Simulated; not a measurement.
TaTi3 under changes of volume

One of the cells (17.427 Å³/atom); the others are scaled copies at fixed shape and fractional positions:

```xyz
4
Lattice="0.0000 3.2665 3.2665 3.2665 0.0000 3.2665 3.2665 3.2665 0.0000" Properties=species:S:1:pos:R:3 pbc="T T T"
Ta    0.0000    0.0000    0.0000
Ti    3.2665    3.2665    3.2665
Ti    4.8998    4.8998    4.8998
Ti    1.6333    1.6333    1.6333
```

The cell comes from a database or a generator and needn't be the stable form of this composition.

* Program: an electronic-structure code
* Functional: r2SCAN
* Potentials or basis: built-in PAW
* Cutoff: 500 eV (not typed: the program's choice for these potentials)
* k mesh: 7 × 7 × 7
* Occupations: fermi-dirac, width 0.05 eV
* Spin: no spin polarisation

```csv
volume (Å³/atom),energy over the lowest point (meV/atom),pressure (GPa)
16.382,22.50,8.2
16.730,?,?
17.079,0.95,1.9
17.427,0.00,-0.9
17.776,4.85,-3.4
18.124,15.00,-5.7
18.473,30.00,-7.9
```

Q: What does the run at 16.730 Å³/atom give?

A: Energy over the lowest point 8.26 meV/atom; pressure 4.9 GPa.

Worked out: A Birch-Murnaghan fit of order 3 (a polynomial in V^(-2/3)) to the other rows has its minimum at 17.31 Å³/atom with B0 = V·E''(V) = 137 GPa and B' = 3.5. It gives 8.26 meV/atom at 16.730 Å³/atom, against the run's 8.26, and -dE/dV = 4.9 GPa, against 4.9.

Energies are extrapolated to zero smearing.

Caveats: the PAW data sets come from PBE, with cores solved anew for the run's functional, which leaves a small shift of forces and pressure.

Cost: 7 timed runs behind this (r2SCAN single point; inputs of 4 atoms) needed 3.2 to 4.6 s of wall time each (median 3.6 s), on 2 threads of AMD EPYC 7R13 (Zen 3). Launch command: `dft run input.yaml --threads 2 --pin off --max-ram 5632MiB --backend cpu --events-out ev --progress --plain --runs-dir out`. The hosts were shared, and the program was a development build.
